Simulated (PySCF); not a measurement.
# CRh radical: EPR parameters

What do calculations give for the EPR parameters of CRh radical (`[C]#[Rh]`)?

Programs: PySCF 2.14.0, with routines of our own; each step states its level. All values are computed. Atoms count from 0.

**The experiment to reproduce.**

Aldegunde, Hutson, Hyperfine structure of 2Sigma molecules containing alkaline-earth atoms, arXiv:1711.09467 reports: a(iso) of 103Rh -1097 MHz; a(iso) of 13C 66 MHz.

The results are compared with them further down.

### 1 The system as given

2 atoms, charge 0, multiplicity 2; geometry from: GFN2-xTB.

### 2 Geometry optimisation at PBE0-D3(BJ)/def2-SVP

What the job is given:

```
{"job": {"xc": "PBE0", "basis": "def2-SVP", "d3": "d3bj", "grid": 1, "maxiter": 30, "shake": 0.01, "kind": "geom"}, "charge": 0, "multiplicity": 2}
C      0.909420    -0.028810     0.001770
Rh    -0.891930    -0.000010    -0.013890
```

Run with:

```
> OMP_NUM_THREADS=1 python heavy_run.py task.json out
```

This one command runs all jobs of the session in turn.

What it wrote:

```text
step   0  E = -148.38849669  max force = 0.117961
step   1  E = -148.41533246  max force = 0.000452
step   2  E = -148.41533266  max force = 0.000319
optimisation converged
```

It took 13 s on 1 thread of Intel Xeon Platinum 8259CL at 2.50GHz, shared host; peak memory 0.26 GiB.

The steps of the relaxation:

| step | energy from step 0 (eV) | largest force component (eV/Å) |
| --- | --- | --- |
| 0 | 0.0000 | 6.0658 |
| 1 | -0.7302 | 0.0232 |
| 2 | -0.7302 | 0.0164 |

The bond:

| bond | before (Å) | after (Å) | change (Å) |
| --- | --- | --- | --- |
| C0–Rh1 | 1.802 | 1.601 | -0.201 |

The end geometry stands in the next job.

| at the end point | value |
| --- | --- |
| point group (found at 0.08 Å tolerance) | Cinfv |
| rotational constants (GHz, main isotopes) | 18.349, 18.349 |
| dipole moment (D) | 1.70 |
| ⟨S²⟩ | 0.753 |

### 3 EPR parameters: BP86/pcH-1 Rh:dyall-v2z (BP86), spin–orbit

What the job is given:

```
{"job": {"kind": "hepr", "xc": "BP86", "basis": {"default": "pcH-1", "Rh": "dyall-v2z"}, "rel": "so"}, "charge": 0, "multiplicity": 2}
C      0.809048    -0.027422     0.001028
Rh    -0.791558    -0.001398    -0.013148
```

With the program's defaults for keys left out, this is: BP86/pcH-1 Rh:dyall-v2z EPR parameters from three collinear SCF solutions, X2C with spin-orbit coupling, screened-nuclear two-electron part, Gaussian nuclei, gas phase.

What it wrote:

```text
spin-free SCF
start: lowest of 5 solutions in x2c-SVPall, at 0.0000 0.0000 0.0000 0.0000 0.0000 Eh above it
final grid: 25432 points
cycle   1  E = -4822.3443863465  dE = -4.387e-01  |g| = 3.982e-01  |ddm| = 5.260e-01
cycle   2  E = -4822.3433236895  dE =  1.063e-03  |g| = 1.295e-01  |ddm| = 7.707e-02
cycle   3  E = -4822.3247202576  dE =  1.860e-02  |g| = 2.777e-01  |ddm| = 1.570e-01
cycle   4  E = -4822.3267654636  dE = -2.045e-03  |g| = 2.218e-01  |ddm| = 2.026e-01
cycle   5  E = -4822.3450370334  dE = -1.827e-02  |g| = 1.770e-02  |ddm| = 1.082e-01
cycle   6  E = -4822.3451416187  dE = -1.046e-04  |g| = 2.147e-03  |ddm| = 1.719e-02
cycle   7  E = -4822.3451429846  dE = -1.366e-06  |g| = 1.074e-03  |ddm| = 1.500e-03
cycle   8  E = -4822.3451434904  dE = -5.058e-07  |g| = 9.190e-05  |ddm| = 6.420e-04
cycle   9  E = -4822.3451434937  dE = -3.366e-09  |g| = 1.068e-05  |ddm| = 9.688e-05
converged SCF energy = -4822.3451434937
two-component SCF, magnetisation along principal axis 1
cycle   1  E = -4822.0102412801  dE = -4.822e+03  |FDS-SDF| = 6.325e+01
cycle   2  E = -4822.7605152951  dE = -7.503e-01  |FDS-SDF| = 3.210e-02
cycle   3  E = -4822.7604788421  dE =  3.645e-05  |FDS-SDF| = 1.466e-02
cycle   4  E = -4822.7595782779  dE =  9.006e-04  |FDS-SDF| = 7.302e-02
cycle   5  E = -4822.7605120643  dE = -9.338e-04  |FDS-SDF| = 5.636e-03
cycle   6  E = -4822.7605186894  dE = -6.625e-06  |FDS-SDF| = 1.174e-03
cycle   7  E = -4822.7605189131  dE = -2.236e-07  |FDS-SDF| = 1.450e-04
cycle   8  E = -4822.7605189172  dE = -4.133e-09  |FDS-SDF| = 3.099e-05
converged, E = -4822.7605189172
two-component SCF, magnetisation along principal axis 2
cycle   1  E = -4822.0102412801  dE = -4.822e+03  |FDS-SDF| = 6.325e+01
cycle   2  E = -4822.7605159485  dE = -7.503e-01  |FDS-SDF| = 3.211e-02
cycle   3  E = -4822.7604786906  dE =  3.726e-05  |FDS-SDF| = 1.479e-02
cycle   4  E = -4822.7595657628  dE =  9.129e-04  |FDS-SDF| = 7.353e-02
cycle   5  E = -4822.7605125967  dE = -9.468e-04  |FDS-SDF| = 5.680e-03
cycle   6  E = -4822.7605193727  dE = -6.776e-06  |FDS-SDF| = 1.179e-03
cycle   7  E = -4822.7605195975  dE = -2.248e-07  |FDS-SDF| = 1.455e-04
cycle   8  E = -4822.7605196016  dE = -4.158e-09  |FDS-SDF| = 3.104e-05
converged, E = -4822.7605196016
two-component SCF, magnetisation along principal axis 3
cycle   1  E = -4822.0102412801  dE = -4.822e+03  |FDS-SDF| = 6.325e+01
cycle   2  E = -4822.7605159485  dE = -7.503e-01  |FDS-SDF| = 3.211e-02
cycle   3  E = -4822.7604786906  dE =  3.726e-05  |FDS-SDF| = 1.479e-02
cycle   4  E = -4822.7595657628  dE =  9.129e-04  |FDS-SDF| = 7.353e-02
cycle   5  E = -4822.7605125967  dE = -9.468e-04  |FDS-SDF| = 5.680e-03
cycle   6  E = -4822.7605193727  dE = -6.776e-06  |FDS-SDF| = 1.179e-03
cycle   7  E = -4822.7605195975  dE = -2.248e-07  |FDS-SDF| = 1.455e-04
cycle   8  E = -4822.7605196016  dE = -4.165e-09  |FDS-SDF| = 3.104e-05
converged, E = -4822.7605196016

g tensor 2.00240 2.05729 2.05729   isotropic 2.03899

Hyperfine (MHz)
atom isotope      a_iso        A1        A2        A3
  0    13C       68.59      55.52      55.52      94.73
  1  103Rh    -1111.36   -1122.42   -1105.84   -1105.84

Field gradients (au) and densities at the nuclei (bohr^-3)
atom        Vxx        Vyy        Vzz        centre      nuclear mean
  0 C      0.2182     0.2182    -0.4365        128.014        128.011
  1 Rh    -2.3327    -2.3327     4.6653     119498.500     117142.293
without picture change
  1 Rh                           4.7164                    240449.675
```

Run time: 23 s. Hardware: 1 thread of Intel Xeon Platinum 8259CL at 2.50GHz, shared host; peak memory 0.41 GiB.

In short:

| quantity | value |
| --- | --- |
| g(iso) | 2.0390 |

Mulliken spin populations:

| atom | value (e) |
| --- | --- |
| C0 | 0.16 |
| Rh1 | 0.84 |

### 4 EPR parameters: PBE/pcH-1 Rh:dyall-v2z (PBE), spin–orbit

What the job is given:

```
{"job": {"kind": "hepr", "xc": "PBE", "basis": {"default": "pcH-1", "Rh": "dyall-v2z"}, "rel": "so"}, "charge": 0, "multiplicity": 2}
C      0.809048    -0.027422     0.001028
Rh    -0.791558    -0.001398    -0.013148
```

Method: PBE/pcH-1 Rh:dyall-v2z EPR parameters from three collinear SCF solutions, X2C with spin-orbit coupling, screened-nuclear two-electron part, Gaussian nuclei, gas phase.

What it wrote:

```text
spin-free SCF
start: lowest of 4 solutions in x2c-SVPall, at 0.0000 0.0000 0.0000 0.0000 Eh above it
final grid: 25432 points
cycle   1  E = -4821.3170645401  dE = -4.373e-01  |g| = 5.446e-01  |ddm| = 5.319e-01
cycle   2  E = -4821.3160225448  dE =  1.042e-03  |g| = 1.214e-01  |ddm| = 6.909e-02
cycle   3  E = -4821.2920684813  dE =  2.395e-02  |g| = 3.105e-01  |ddm| = 1.715e-01
cycle   4  E = -4821.2993697254  dE = -7.301e-03  |g| = 2.214e-01  |ddm| = 2.163e-01
cycle   5  E = -4821.3176165064  dE = -1.825e-02  |g| = 1.667e-02  |ddm| = 1.065e-01
cycle   6  E = -4821.3177055558  dE = -8.905e-05  |g| = 2.630e-03  |ddm| = 1.647e-02
cycle   7  E = -4821.3177078892  dE = -2.333e-06  |g| = 9.898e-04  |ddm| = 1.650e-03
cycle   8  E = -4821.3177082932  dE = -4.040e-07  |g| = 8.395e-05  |ddm| = 5.884e-04
cycle   9  E = -4821.3177082963  dE = -3.129e-09  |g| = 1.119e-05  |ddm| = 1.009e-04
converged SCF energy = -4821.3177082963
two-component SCF, magnetisation along principal axis 1
cycle   1  E = -4820.9829680078  dE = -4.821e+03  |FDS-SDF| = 6.323e+01
cycle   2  E = -4821.7327815765  dE = -7.498e-01  |FDS-SDF| = 3.213e-02
cycle   3  E = -4821.7327437310  dE =  3.785e-05  |FDS-SDF| = 1.488e-02
cycle   4  E = -4821.7318261372  dE =  9.176e-04  |FDS-SDF| = 7.382e-02
cycle   5  E = -4821.7327785158  dE = -9.524e-04  |FDS-SDF| = 5.639e-03
cycle   6  E = -4821.7327849737  dE = -6.458e-06  |FDS-SDF| = 1.176e-03
cycle   7  E = -4821.7327852249  dE = -2.512e-07  |FDS-SDF| = 1.429e-04
cycle   8  E = -4821.7327852289  dE = -3.964e-09  |FDS-SDF| = 3.101e-05
converged, E = -4821.7327852289
two-component SCF, magnetisation along principal axis 2
cycle   1  E = -4820.9829680078  dE = -4.821e+03  |FDS-SDF| = 6.323e+01
cycle   2  E = -4821.7327823420  dE = -7.498e-01  |FDS-SDF| = 3.213e-02
cycle   3  E = -4821.7327435190  dE =  3.882e-05  |FDS-SDF| = 1.504e-02
cycle   4  E = -4821.7318113434  dE =  9.322e-04  |FDS-SDF| = 7.442e-02
cycle   5  E = -4821.7327791892  dE = -9.678e-04  |FDS-SDF| = 5.691e-03
cycle   6  E = -4821.7327857752  dE = -6.586e-06  |FDS-SDF| = 1.183e-03
cycle   7  E = -4821.7327860278  dE = -2.526e-07  |FDS-SDF| = 1.435e-04
cycle   8  E = -4821.7327860318  dE = -4.014e-09  |FDS-SDF| = 3.108e-05
converged, E = -4821.7327860318
two-component SCF, magnetisation along principal axis 3
cycle   1  E = -4820.9829680077  dE = -4.821e+03  |FDS-SDF| = 6.323e+01
cycle   2  E = -4821.7327823420  dE = -7.498e-01  |FDS-SDF| = 3.213e-02
cycle   3  E = -4821.7327435190  dE =  3.882e-05  |FDS-SDF| = 1.504e-02
cycle   4  E = -4821.7318113431  dE =  9.322e-04  |FDS-SDF| = 7.442e-02
cycle   5  E = -4821.7327791892  dE = -9.678e-04  |FDS-SDF| = 5.691e-03
cycle   6  E = -4821.7327857752  dE = -6.586e-06  |FDS-SDF| = 1.183e-03
cycle   7  E = -4821.7327860278  dE = -2.526e-07  |FDS-SDF| = 1.435e-04
cycle   8  E = -4821.7327860318  dE = -4.021e-09  |FDS-SDF| = 3.108e-05
converged, E = -4821.7327860318

g tensor 2.00239 2.05839 2.05839   isotropic 2.03973

Hyperfine (MHz)
atom isotope      a_iso        A1        A2        A3
  0    13C       67.63      54.46      54.46      93.97
  1  103Rh    -1094.30   -1105.62   -1088.64   -1088.64

Field gradients (au) and densities at the nuclei (bohr^-3)
atom        Vxx        Vyy        Vzz        centre      nuclear mean
  0 C      0.2168     0.2168    -0.4337        127.784        127.781
  1 Rh    -2.3358    -2.3358     4.6715     119336.977     116999.834
without picture change
  1 Rh                           4.7225                    240162.367
```

Run time: 20 s. Hardware: 1 thread of Intel Xeon Platinum 8259CL at 2.50GHz, shared host; peak memory 0.41 GiB.

Key values:

| quantity | value |
| --- | --- |
| g(iso) | 2.0397 |

(Continued in part 2 of 2.)
